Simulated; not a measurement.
# GePt2: a trial structure relaxed, part 2 of 3

Where does GePt2 go from the start given, structure listed in a database for this formula (P-62m, No. 189)?

DFT PBE, scalar-relativistic, plane waves, PAW.

### 3 A loose first relaxation

input.yaml

```yaml
crystal:
  lattice:
    - [6.7439868524, 0.0, 0.0]
    - [-3.3719934262, 5.840463937, 0.0]
    - [0.0, 0.0, 3.54096268]
  atoms:
    - { symbol: Ge, position: [0.66666667, 0.33333333, 0.0] }
    - { symbol: Ge, position: [0.33333333, 0.66666667, 0.0] }
    - { symbol: Ge, position: [0.0, 0.0, 0.5] }
    - { symbol: Pt, position: [0.6218124, 0.0, 0.5] }
    - { symbol: Pt, position: [0.3781876, 0.3781876, 0.5] }
    - { symbol: Pt, position: [0.0, 0.6218124, 0.5] }
    - { symbol: Pt, position: [0.0, 0.28307249, 0.0] }
    - { symbol: Pt, position: [0.71692751, 0.71692751, 0.0] }
    - { symbol: Pt, position: [0.28307249, 0.0, 0.0] }
basis:
  ecutwfc: 420
kpoints:
  mp_grid: { grid: [3, 3, 6] }
hamiltonian:
  xc: pbe
scf:
  occupations: { method: gaussian, width: 0.1 }
  lower_state_search: "off"
output:
  forces: true
  stress: true
  eigenvalues: true
relax:
  adjacent_minimum: "off"
  f_tol: 0.04
  max_steps: 70
  cell: { stress_tol: 0.4 }
```

Started as:

```sh
> dft run input.yaml --threads 1 --pin off --max-ram 2560MiB --backend cpu --events-out ev --progress --plain --runs-dir out
```

Output:

```text
Warning: RAYON_NUM_THREADS=1 ignored (pool sized by the plan → 1); use --threads N
Engine: dft, aarch64-unknown-linux-gnu
Pseudopotentials: kind: paw
Pseudopotential: Ge, paw, valence charge 14, recommended cutoff 420 eV (normal), Ge.paw
Pseudopotential: Pt, paw, valence charge 18, recommended cutoff 420 eV (normal), Pt.paw
Functional definition: PBE
  parameter kappa = 0.804
  parameter beta = 0.06672455060314922
  exchange = pbe_x(kappa = kappa, mu = beta*pi^2/3)
  correlation = pbe_c(beta = beta)
Crystal: 9 atoms, lattice volume = 139.471 Å³
Basis set: ecut = 420 eV, 2723 PW (Γ), exchange–correlation on 96×96×48 points (8 copies of the dense FFT grid, shifted against one another)
Bands: 90, of which v1, the nominal top of the filled ones, is band 75 counted from 1 (74 counted from 0)
Symmetry: 12 space group operations
Space group: P-62m (ITA 189), of the structure as read, at distance tolerance 5.2e-5 Å
k-points: 12 of 54 (time reversal used)
Non-local potential: Ge, projectors of the file, l = 0: 2, l = 1: 2, l = 2: 3, l = 3: 1
Non-local potential: Pt, projectors of the file, l = 0: 3, l = 1: 2, l = 2: 2, l = 3: 1
PAW form: soft (Blöchl's): semilocal exchange-correlation on the pseudo side does not see the compensation charge
PAW one-centre angular grid: Ge, 590 points (default); XC on 64 Gauss nodes
PAW one-centre angular grid: Pt, 590 points (default); XC on 64 Gauss nodes
Initial density: superposition of atomic densities (neutral atoms: chi_scale 0, normalization atom), corrected by the library's trained network
Initial wavefunctions: pseudopotential atomic-orbital guess
Functional: x = pbe(κ = 0.804, μ = 0.2195149727645171), c = pbe(β = 0.06672455060314922)
SCF iter   1: F=—  HF=-88026.145401 eV  |F-HF|=—  |Δ(HF+E_count)|=         —  Δρ=6.17e-3  dr2=3.22e-2  ethr=1.77e-3  ⟨swp⟩=5.4  Hψ=3590  notcnv=0  defer=26
preconditioner: auto → Kerker (q_TF=auto, 2.762 Å⁻¹)  [metal: Δε(μ)=0.070 eV  Ē_g=14.944 eV  σ=0.100 eV  W_gap=0.34  n_scr=44 (ndim 8)  ℏωp=31.8 eV  f_vac=0.000  D(μ)=1.98/eV (n_scr^D=6)]
SCF iter   2: F=—  HF=-88026.146625 eV  |F-HF|=—  |Δ(HF+E_count)|=   1.22e-3  Δρ=3.37e-3  dr2=1.12e-2  ethr=2.14e-5  ⟨swp⟩=2.0  Hψ=1500  notcnv=0  defer=26
preconditioner: auto → Resta (q_TF=auto, 2.762 Å⁻¹)  ε∞=5.5  [insulator: Δε(μ)=0.331 eV  Ē_g=14.942 eV  σ=0.100 eV  W_gap=0.51  n_scr=44 (ndim 8)  ℏωp=31.8 eV  f_vac=0.000  D(μ)=2.00/eV (n_scr^D=6)  ε∞_Penn≈5.5]
SCF iter   3: F=—  HF=-88026.144875 eV  |F-HF|=—  |Δ(HF+E_count)|=   1.75e-3  Δρ=4.98e-4  dr2=4.02e-4  ethr=7.45e-6  ⟨swp⟩=2.0  Hψ=1427  notcnv=0  defer=26
SCF iter   4: F=—  HF=-88026.144816 eV  |F-HF|=—  |Δ(HF+E_count)|=   5.96e-5  Δρ=1.52e-4  dr2=2.72e-5  ethr=2.68e-7  ⟨swp⟩=2.1  Hψ=1536  notcnv=0  defer=26
SCF iter   5: F=—  HF=-88026.144823 eV  |F-HF|=—  |Δ(HF+E_count)|=   6.77e-6  Δρ=5.12e-5  dr2=2.80e-6  ethr=1.82e-8  ⟨swp⟩=2.0  Hψ=1578  notcnv=0  defer=26
SCF iter   6: F=—  HF=-88026.144821 eV  |F-HF|=—  |Δ(HF+E_count)|=   1.93e-6  Δρ=1.63e-5  dr2=3.24e-7  ethr=1.87e-9  ⟨swp⟩=2.0  Hψ=1513  notcnv=0  defer=26
SCF iter   7: F=-88026.144821 eV  HF=-88026.144821 eV  |F-HF|=4.54e-9  |Δ(HF+E_count)|=   3.17e-9  Δρ=4.39e-6  dr2=2.26e-8  ethr=6.67e-11  ⟨swp⟩=8.8  Hψ=4098  notcnv=0
SCF 1 converged in 7 iterations: F = -88026.144821 eV  dr2 = 2.26e-8
relax step   1: F+E_penalty+E_count = -88026.14482070 eV  Δ(F+E_penalty+E_count) = +0.000e0 eV  max|allowed force component| = 3.946e-2 eV/Å  Δτ_max = 0.0000 Å  P = +4.708 GPa  Ω = 139.471 Å³  (7 SCF iters, dr2 threshold 1.00e-7 eV, accepted)
Crystal: 9 atoms, lattice volume = 145.543 Å³
Basis set: ecut = 420 eV, 2831 PW (Γ), exchange–correlation on 96×96×48 points (8 copies of the dense FFT grid, shifted against one another)
Initial density: handed on by an earlier stage of this run
Initial wavefunctions: those handed on with the density
iter 1 solved again at ethr=2.62e-5 eV; its pass at ethr=3.10e-3 eV (dr2=3.93e-2 eV) is discarded
SCF iter   1: F=—  HF=-88026.181359 eV  |F-HF|=—  |Δ(HF+E_count)|=         —  Δρ=4.95e-3  dr2=4.12e-2  ethr=2.62e-5  ⟨swp⟩=1.3  Hψ=4438  notcnv=0
preconditioner: auto → Resta (q_TF=auto, 2.742 Å⁻¹)  ε∞=5.5  [insulator: Δε(μ)=0.394 eV  Ē_g=14.585 eV  σ=0.100 eV  W_gap=0.76  n_scr=44 (ndim 8)  ℏωp=31.1 eV  f_vac=0.000  D(μ)=2.14/eV (n_scr^D=6)  ε∞_Penn≈5.5]
SCF iter   2: F=—  HF=-88026.174505 eV  |F-HF|=—  |Δ(HF+E_count)|=   6.85e-3  Δρ=2.64e-3  dr2=1.13e-2  ethr=2.62e-5  ⟨swp⟩=1.0  Hψ=1080  notcnv=0
SCF iter   3: F=—  HF=-88026.172076 eV  |F-HF|=—  |Δ(HF+E_count)|=   2.43e-3  Δρ=5.29e-4  dr2=3.80e-4  ethr=7.54e-6  ⟨swp⟩=2.0  Hψ=1468  notcnv=0
SCF iter   4: F=—  HF=-88026.171834 eV  |F-HF|=—  |Δ(HF+E_count)|=   2.42e-4  Δρ=1.56e-4  dr2=3.20e-5  ethr=2.54e-7  ⟨swp⟩=2.0  Hψ=1677  notcnv=0
SCF iter   5: F=—  HF=-88026.171824 eV  |F-HF|=—  |Δ(HF+E_count)|=   1.04e-5  Δρ=4.42e-5  dr2=2.48e-6  ethr=2.14e-8  ⟨swp⟩=2.2  Hψ=1734  notcnv=0
SCF iter   6: F=-88026.171824 eV  HF=-88026.171824 eV  |F-HF|=1.60e-8  |Δ(HF+E_count)|=   2.20e-7  Δρ=8.33e-6  dr2=7.17e-8  ethr=6.00e-10  ⟨swp⟩=5.8  Hψ=4180  notcnv=0
SCF 2 converged in 6 iterations: F = -88026.171824 eV  dr2 = 7.17e-8
relax step   2: F+E_penalty+E_count = -88026.17182392 eV  Δ(F+E_penalty+E_count) = -2.700e-2 eV  max|allowed force component| = 8.477e-2 eV/Å  Δτ_max = 0.0251 Å  P = -3.588 GPa  Ω = 145.543 Å³  energy of the carried Pulay correction = -2.605e-3 eV  (6 SCF iters, dr2 threshold 9.00e-7 eV, accepted)
Crystal: 9 atoms, lattice volume = 142.673 Å³
Basis set: ecut = 420 eV, 2771 PW (Γ), exchange–correlation on 96×96×48 points (8 copies of the dense FFT grid, shifted against one another)
iter 1 solved again at ethr=8.27e-6 eV; its pass at ethr=3.10e-3 eV (dr2=1.24e-2 eV) is discarded
SCF iter   1: F=—  HF=-88026.213926 eV  |F-HF|=—  |Δ(HF+E_count)|=         —  Δρ=2.99e-3  dr2=1.23e-2  ethr=8.27e-6  ⟨swp⟩=1.9  Hψ=5120  notcnv=0
preconditioner: auto → Kerker (q_TF=auto, 2.751 Å⁻¹)  [metal: Δε(μ)=0.072 eV  Ē_g=14.754 eV  σ=0.100 eV  W_gap=0.35  n_scr=44 (ndim 8)  ℏωp=31.4 eV  f_vac=0.000  D(μ)=1.97/eV (n_scr^D=6)]
SCF iter   2: F=—  HF=-88026.212022 eV  |F-HF|=—  |Δ(HF+E_count)|=   1.90e-3  Δρ=1.67e-3  dr2=3.90e-3  ethr=8.23e-6  ⟨swp⟩=1.0  Hψ=1080  notcnv=0
preconditioner: auto → Resta (q_TF=auto, 2.751 Å⁻¹)  ε∞=5.5  [insulator: Δε(μ)=0.348 eV  Ē_g=14.747 eV  σ=0.100 eV  W_gap=0.50  n_scr=44 (ndim 8)  ℏωp=31.4 eV  f_vac=0.000  D(μ)=1.99/eV (n_scr^D=6)  ε∞_Penn≈5.5]
SCF iter   3: F=—  HF=-88026.211173 eV  |F-HF|=—  |Δ(HF+E_count)|=   8.49e-4  Δρ=3.13e-4  dr2=1.37e-4  ethr=2.60e-6  ⟨swp⟩=2.0  Hψ=1453  notcnv=0
SCF iter   4: F=—  HF=-88026.211134 eV  |F-HF|=—  |Δ(HF+E_count)|=   3.93e-5  Δρ=1.03e-4  dr2=9.90e-6  ethr=9.14e-8  ⟨swp⟩=2.0  Hψ=1672  notcnv=0
iter 5 did not close the SCF: its close was put off for the readings that it lacked (scf_convergence_deferred on its scf_iter line)
SCF iter   5: F=-88026.211131 eV  HF=-88026.211131 eV  |F-HF|=1.04e-7  |Δ(HF+E_count)|=   2.40e-6  Δρ=3.46e-5  dr2=8.98e-7  ethr=6.60e-9  ⟨swp⟩=2.1  Hψ=1505  notcnv=0
SCF iter   6: F=-88026.211131 eV  HF=-88026.211131 eV  |F-HF|=7.52e-9  |Δ(HF+E_count)|=   2.89e-7  Δρ=5.42e-6  dr2=2.97e-8  ethr=5.99e-10  ⟨swp⟩=2.4  Hψ=3746  notcnv=0
SCF 3 converged in 6 iterations: F = -88026.211131 eV  dr2 = 2.97e-8
relax step   3: F+E_penalty+E_count = -88026.21113148 eV  Δ(F+E_penalty+E_count) = -3.931e-2 eV  max|allowed force component| = 4.380e-2 eV/Å  Δτ_max = 0.0147 Å  P = -0.228 GPa  Ω = 142.673 Å³  energy of the carried Pulay correction = -1.455e-3 eV  (6 SCF iters, dr2 threshold 9.00e-7 eV, accepted)
Crystal: 9 atoms, lattice volume = 142.551 Å³
iter 1 solved again at ethr=3.43e-8 eV; its pass at ethr=3.10e-3 eV (dr2=5.14e-5 eV) is discarded
SCF iter   1: F=—  HF=-88026.211680 eV  |F-HF|=—  |Δ(HF+E_count)|=         —  Δρ=2.72e-4  dr2=5.81e-5  ethr=3.43e-8  ⟨swp⟩=2.2  Hψ=3990  notcnv=0
preconditioner: auto → Resta (q_TF=auto, 2.752 Å⁻¹)  ε∞=5.5  [insulator: Δε(μ)=0.349 eV  Ē_g=14.751 eV  σ=0.100 eV  W_gap=0.51  n_scr=44 (ndim 8)  ℏωp=31.4 eV  f_vac=0.000  D(μ)=2.00/eV (n_scr^D=6)  ε∞_Penn≈5.5]
SCF iter   2: F=—  HF=-88026.211654 eV  |F-HF|=—  |Δ(HF+E_count)|=   2.58e-5  Δρ=1.44e-4  dr2=1.42e-5  ethr=3.43e-8  ⟨swp⟩=1.0  Hψ=1080  notcnv=0
SCF iter   3: F=—  HF=-88026.211652 eV  |F-HF|=—  |Δ(HF+E_count)|=   2.40e-6  Δρ=2.39e-5  dr2=7.14e-7  ethr=9.45e-9  ⟨swp⟩=2.9  Hψ=1857  notcnv=0
iter 4 did not close the SCF: its close was put off for the readings that it lacked (scf_convergence_deferred on its scf_iter line)
SCF iter   4: F=-88026.211651 eV  HF=-88026.211651 eV  |F-HF|=2.97e-8  |Δ(HF+E_count)|=   3.18e-7  Δρ=6.15e-6  dr2=4.31e-8  ethr=4.76e-10  ⟨swp⟩=2.0  Hψ=1656  notcnv=0
iter 5 did not close the SCF: its close was put off for the readings that it lacked (scf_convergence_deferred on its scf_iter line)
SCF iter   5: F=-88026.211651 eV  HF=-88026.211651 eV  |F-HF|=9.46e-10  |Δ(HF+E_count)|=   1.39e-8  Δρ=2.54e-6  dr2=4.59e-9  ethr=2.87e-11  ⟨swp⟩=2.0  Hψ=1467  notcnv=0
SCF iter   6: F=-88026.211651 eV  HF=-88026.211651 eV  |F-HF|=2.91e-11  |Δ(HF+E_count)|=  1.75e-10  Δρ=3.17e-7  dr2=1.11e-10  ethr=3.06e-12  ⟨swp⟩=1.2  Hψ=2764  notcnv=0
SCF 4 converged in 6 iterations: F = -88026.211651 eV  dr2 = 1.11e-10
relax step   4: F+E_penalty+E_count = -88026.21165144 eV  Δ(F+E_penalty+E_count) = -5.200e-4 eV  max|allowed force component| = 3.196e-2 eV/Å  Δτ_max = 0.0019 Å  P = -0.022 GPa  Ω = 142.551 Å³  energy of the carried Pulay correction = -1.404e-3 eV  (6 SCF iters, dr2 threshold 1.20e-7 eV, accepted)
Initial wavefunctions: pseudopotential atomic-orbital guess (no wavefunctions were taken with the density)
iter 1 solved again at ethr=8.97e-8 eV; its pass at ethr=3.10e-3 eV (dr2=1.35e-4 eV) is discarded
SCF iter   1: F=—  HF=-88026.211068 eV  |F-HF|=—  |Δ(HF+E_count)|=         —  Δρ=7.04e-4  dr2=1.61e-5  ethr=8.97e-8  ⟨swp⟩=3.0  Hψ=6098  notcnv=0
preconditioner: auto → Resta (q_TF=auto, 2.752 Å⁻¹)  ε∞=5.5  [insulator: Δε(μ)=0.349 eV  Ē_g=14.750 eV  σ=0.100 eV  W_gap=0.51  n_scr=44 (ndim 8)  ℏωp=31.4 eV  f_vac=0.000  D(μ)=2.00/eV (n_scr^D=6)  ε∞_Penn≈5.5]
SCF iter   2: F=—  HF=-88026.212506 eV  |F-HF|=—  |Δ(HF+E_count)|=   1.44e-3  Δρ=3.57e-4  dr2=4.13e-6  ethr=1.07e-8  ⟨swp⟩=1.0  Hψ=1080  notcnv=0
SCF iter   3: F=—  HF=-88026.213020 eV  |F-HF|=—  |Δ(HF+E_count)|=   5.14e-4  Δρ=5.88e-6  dr2=1.52e-8  ethr=2.75e-9  ⟨swp⟩=1.0  Hψ=1080  notcnv=0
iter 4 did not close the SCF: its close was put off for the readings that it lacked (scf_convergence_deferred on its scf_iter line)
SCF iter   4: F=-88026.213020 eV  HF=-88026.213020 eV  |F-HF|=1.37e-9  |Δ(HF+E_count)|=   2.34e-8  Δρ=1.74e-6  dr2=1.66e-9  ethr=1.01e-11  ⟨swp⟩=2.0  Hψ=1763  notcnv=0
iter 5 did not close the SCF: its close was put off for the readings that it lacked (scf_convergence_deferred on its scf_iter line)
SCF iter   5: F=-88026.213020 eV  HF=-88026.213020 eV  |F-HF|=1.46e-11  |Δ(HF+E_count)|=   1.82e-9  Δρ=3.41e-7  dr2=8.36e-11  ethr=1.10e-12  ⟨swp⟩=2.1  Hψ=1723  notcnv=0
SCF iter   6: F=-88026.213020 eV  HF=-88026.213020 eV  |F-HF|=2.91e-11  |Δ(HF+E_count)|=  2.91e-11  Δρ=8.54e-8  dr2=6.08e-12  ethr=1.00e-12  ⟨swp⟩=2.1  Hψ=2376  notcnv=0
SCF 5 converged in 6 iterations: F = -88026.213020 eV  dr2 = 6.08e-12
relax step   5: F+E_penalty+E_count = -88026.21301975 eV  Δ(F+E_penalty+E_count) = -1.368e-3 eV  max|allowed force component| = 3.204e-2 eV/Å  Δτ_max = 0.0000 Å  P = -0.029 GPa  Ω = 142.551 Å³  stress off target by 1.26e-1 GPa  SCF on the basis re-selected at this cell (its energy is not comparable with the rows above)  (6 SCF iters)
basis re-selected at this cell: Δ(F+E_penalty+E_count) = -1.368e-3 eV, ΔP = -0.007 GPa vs the last step (what re-selecting the basis moved, of the pressure what is left beyond the Pulay correction that the steps carried, after the strain that the cell walked since its last selection, with what the two solves' SCF thresholds leave and, on support functions, any second-order correction that the steps lacked; it is no measure of the basis error at this ecutwfc). This SCF's stress stands 1.26e-1 GPa from its target on what of the cell is left free (relax.cell.stress_tol is 4.00e-1 GPa) and its largest allowed force component is 3.20e-2 eV/Å (relax.f_tol is 4.00e-2 eV/Å): within both
SCF converged after 6 iterations
Free energy (F): -88026.213020 eV
Harris-Foulkes:  -88026.213020 eV  (|F-HF|=2.91e-11)
Internal energy: -88026.203030 eV  (E = F + TS)
E sigma→0 (E₀):  -88026.208025 eV
Entropy (-TS):   -0.009990 eV (-1.110 meV/atom)
Fermi energy:    19.283531 eV
--- Per-component energies (eV) ---
  E_band       = -1217.666913
  E_kinetic    = 4169.568923
  E_local      = -15596.866094  (includes V_loc(G=0)·N_el)
  E_nonlocal   = 2461.808536
  E_hartree    = 6221.001264
  E_xc         = -1799.054834
  E_vxc        = -2013.541479  (∫ρ·V_xc dr)
  E_paw        = -62791.113965  (= ΣΔE_a)
  E_vpaw       = -2680.641554  (= ΣTr[D̂ρ^β])
  E_aug_tail   = 0.002214  (compensation charges beyond the density's cutoff)
  E_ewald      = -20691.549073
  E_smearing   = -0.009990  (= −TS)
  E_closure    = 0.000000  (closes the sum)
  Σ components = -88026.213020   (vs F -88026.213020, Δ=0.00e0)
--- Forces (eV/Å), atoms counted from 1 ---
  atom   1  Ge    -0.00000000    -0.00000000     0.00000000
  atom   2  Ge    -0.00000000    -0.00000000     0.00000000
  atom   3  Ge    -0.00000000     0.00000000    -0.00000000
  atom   4  Pt     0.02143207    -0.00000000    -0.00000000
  atom   5  Pt    -0.01071603    -0.01856071     0.00000000
  atom   6  Pt    -0.01071603     0.01856071     0.00000000
  atom   7  Pt    -0.01602023     0.02774786    -0.00000000
  atom   8  Pt    -0.01602023    -0.02774786     0.00000000
  atom   9  Pt     0.03204046    -0.00000000    -0.00000000
  max |Σ_I F_I| component: 5.55e-17 eV/Å
--- Stress (GPa, compression-positive) ---
       -0.107151       0.000000       0.000000
        0.000000      -0.107151       0.000000
        0.000000       0.000000       0.126351
  P = ⅓ Tr σ = -0.0293 GPa (-0.293 kbar)
--- Band table (eV; the first three rows and the last of 12) ---
  k-point 0: bands = ["-79.2149", "-79.2145", "-79.2145", "-78.8171", "-78.8171", "-78.8171", "-33.5742", "-33.5742", "-33.5741", "-33.5421", "-33.5189", "-33.5189", "-33.3591", "-33.3426", "-33.3426", "-33.1452", "-33.1452", "-33.1379", "-33.0623", "-33.0623", "-33.0471", "-33.0111", "-33.0111", "-33.0081", "-5.7087", "-5.6923", "-5.6923", "-5.6818", "-5.6774", "-5.6692", "-5.6692", "-5.6465", "-5.6465", "-5.6451", "-5.6451", "-5.6259", "-5.6259", "-5.6196", "-5.6196", "7.0134", "9.0929", "9.4040", "12.7648", "12.7648", "12.8460", "12.8460", "13.8630", "13.8630", "14.0599", "14.1071", "14.3118", "15.0910", "15.0910", "15.3194", "15.3194", "15.5533", "15.5533", "16.0011", "16.0825", "16.0825", "16.2462", "16.2462", "16.5548", "16.5548", "16.7790", "16.8531", "17.2897", "17.2897", "17.6517", "17.6958", "17.6958", "17.7576", "17.9756", "17.9756", "18.2052", "18.4261", "20.0831", "21.1871", "24.2341", "24.2545", "24.2545", "24.4270", "24.8314", "25.1171", "25.1171", "26.0105", "27.0718", "27.8750", "27.8750", "28.3283"]
  k-point 1: bands = ["-79.2148", "-79.2144", "-79.2144", "-78.8171", "-78.8171", "-78.8170", "-33.5744", "-33.5744", "-33.5715", "-33.5385", "-33.5192", "-33.5192", "-33.3596", "-33.3534", "-33.3534", "-33.1415", "-33.1415", "-33.1410", "-33.0628", "-33.0628", "-33.0548", "-33.0102", "-33.0094", "-33.0094", "-5.7023", "-5.6940", "-5.6940", "-5.6764", "-5.6720", "-5.6690", "-5.6690", "-5.6478", "-5.6478", "-5.6473", "-5.6473", "-5.6254", "-5.6254", "-5.6197", "-5.6197", "7.3596", "9.2629", "9.5192", "13.0231", "13.0231", "13.0595", "13.0595", "13.7570", "13.7570", "13.8784", "14.0946", "14.2758", "14.8853", "14.8853", "14.9940", "14.9940", "15.5687", "15.5687", "15.6652", "15.7922", "15.7922", "16.3962", "16.7473", "16.8882", "16.8882", "16.9772", "16.9772", "17.3513", "17.3513", "17.4355", "17.5811", "17.8952", "17.8952", "18.1828", "18.1828", "18.5594", "18.8625", "18.9019", "20.9122", "22.6413", "23.7486", "24.1156", "24.1156", "25.4379", "25.4379", "26.0132", "26.0132", "26.4934", "26.4934", "26.7969", "28.6155"]
  k-point 2: bands = ["-79.2146", "-79.2143", "-79.2143", "-78.8170", "-78.8169", "-78.8169", "-33.5755", "-33.5755", "-33.5661", "-33.5310", "-33.5191", "-33.5191", "-33.3736", "-33.3736", "-33.3604", "-33.1473", "-33.1359", "-33.1359", "-33.0706", "-33.0638", "-33.0638", "-33.0145", "-33.0059", "-33.0059", "-5.6973", "-5.6973", "-5.6896", "-5.6686", "-5.6686", "-5.6655", "-5.6613", "-5.6522", "-5.6522", "-5.6497", "-5.6497", "-5.6244", "-5.6244", "-5.6199", "-5.6199", "8.3006", "9.6003", "9.7747", "13.1847", "13.1847", "13.3527", "13.3948", "13.3948", "13.5368", "13.6039", "13.6039", "14.2198", "14.7611", "14.7611", "15.0766", "15.1139", "15.1139", "15.4645", "15.4645", "15.7936", "16.2147", "16.2147", "16.5150", "16.8803", "17.2307", "17.2307", "17.5129", "17.5129", "17.5163", "17.6569", "17.6569", "17.6681", "18.3576", "18.3576", "18.6259", "18.6259", "19.5900", "19.7221", "20.6349", "21.2690", "22.6531", "22.6531", "22.8370", "22.8370", "23.5362", "25.0147", "25.0147", "26.6890", "26.6890", "26.8090", "28.6870"]
  k-point 11: bands = ["-79.2145", "-79.2142", "-79.2142", "-78.8169", "-78.8169", "-78.8169", "-33.5757", "-33.5757", "-33.5624", "-33.5327", "-33.5173", "-33.5173", "-33.3868", "-33.3705", "-33.3705", "-33.1460", "-33.1460", "-33.1247", "-33.0716", "-33.0676", "-33.0676", "-33.0113", "-33.0069", "-33.0069", "-5.6989", "-5.6989", "-5.6833", "-5.6682", "-5.6682", "-5.6579", "-5.6579", "-5.6542", "-5.6527", "-5.6527", "-5.6512", "-5.6248", "-5.6219", "-5.6219", "-5.6192", "9.3934", "9.5933", "9.5933", "11.9943", "12.6454", "12.6454", "13.8961", "13.8961", "14.2632", "14.3589", "14.3897", "14.3897", "14.5540", "14.8404", "14.8404", "15.3541", "15.3795", "15.3795", "15.7865", "15.8623", "15.8623", "15.9940", "15.9940", "16.4757", "17.3749", "17.3869", "17.3869", "17.4420", "17.4420", "17.4882", "17.8372", "18.0360", "18.0360", "18.0410", "18.0410", "18.0943", "20.8384", "20.8384", "21.0426", "21.1803", "21.6700", "21.6700", "23.7865", "24.2875", "24.2875", "24.9220", "24.9220", "25.3847", "25.4876", "25.4876", "26.2902"]
--- Relaxed structure (4 steps of the walk, 4 accepted, 1 SCFs on fresh bases) ---
  F+E_penalty+E_count = -88026.21301975 eV   max|allowed force component| = 3.204e-2 eV/Å   (the final SCF, on the basis selected at the relaxed cell)
  cell:  # Å, volume = 142.5514 Å³
    - [6.871918833961898, 0.0, 0.0]
    - [-3.435959416980949, 5.951256282955742, 0.0]
    - [0.0, 0.0, 3.4856592126722674]
  atoms:
    - { symbol: Ge, position: [0.6666666666666666, 0.3333333333333333, 0.0] }
    - { symbol: Ge, position: [0.3333333333333333, 0.6666666666666666, 0.0] }
    - { symbol: Ge, position: [1.8385923143149893e-19, 2.4751507966574523e-20, 0.5] }
    - { symbol: Pt, position: [0.626775216366032, 2.47515079665745e-20, 0.5] }
    - { symbol: Pt, position: [0.37322478363396805, 0.373224783633968, 0.5] }
    - { symbol: Pt, position: [0.0, 0.626775216366032, 0.5] }
    - { symbol: Pt, position: [0.0, 0.28926851704375056, 0.0] }
    - { symbol: Pt, position: [0.7107314829562494, 0.7107314829562495, 0.0] }
    - { symbol: Pt, position: [0.28926851704375056, 2.47515079665745e-20, 0.0] }
```

Run time: 85 s. Hardware: 1 thread of Arm Neoverse V1, shared host; peak memory 0.44 GiB.

The steps of the relaxation:

| step | energy from step 1 (eV/cell) | largest force component (eV/Å) | pressure (GPa) | volume (Å³) |
| --- | --- | --- | --- | --- |
| 1 | 0.0000 | 0.0395 | 4.71 | 139.47 |
| 2 | -0.0270 | 0.0848 | -3.59 | 145.54 |
| 3 | -0.0663 | 0.0438 | -0.23 | 142.67 |
| 4 | -0.0668 | 0.0320 | -0.02 | 142.55 |
| 5 | -0.0682 | 0.0320 | -0.03 | 142.55 |

Step 1 is the start. Step 5 repeats the geometry before it on a plane-wave basis chosen anew for that cell, so its energy need not be comparable with the rows above.

|  | before | after | change |
| --- | --- | --- | --- |
| a (Å) | 6.744 | 6.872 | +1.9 % |
| b (Å) | 6.744 | 6.872 | +1.9 % |
| c (Å) | 3.541 | 3.486 | -1.6 % |
| volume (Å³/atom) | 15.50 | 15.84 | +2.2 % |
| shortest distance (Å) | 2.435 | 2.456 | +0.9 % |
| space group (0.01 Å) | P-62m | P-62m | same |

Forces and stress were held to the start's 12 operations: a distortion of lower symmetry was not tested.

(Continued in part 3 of 3.)
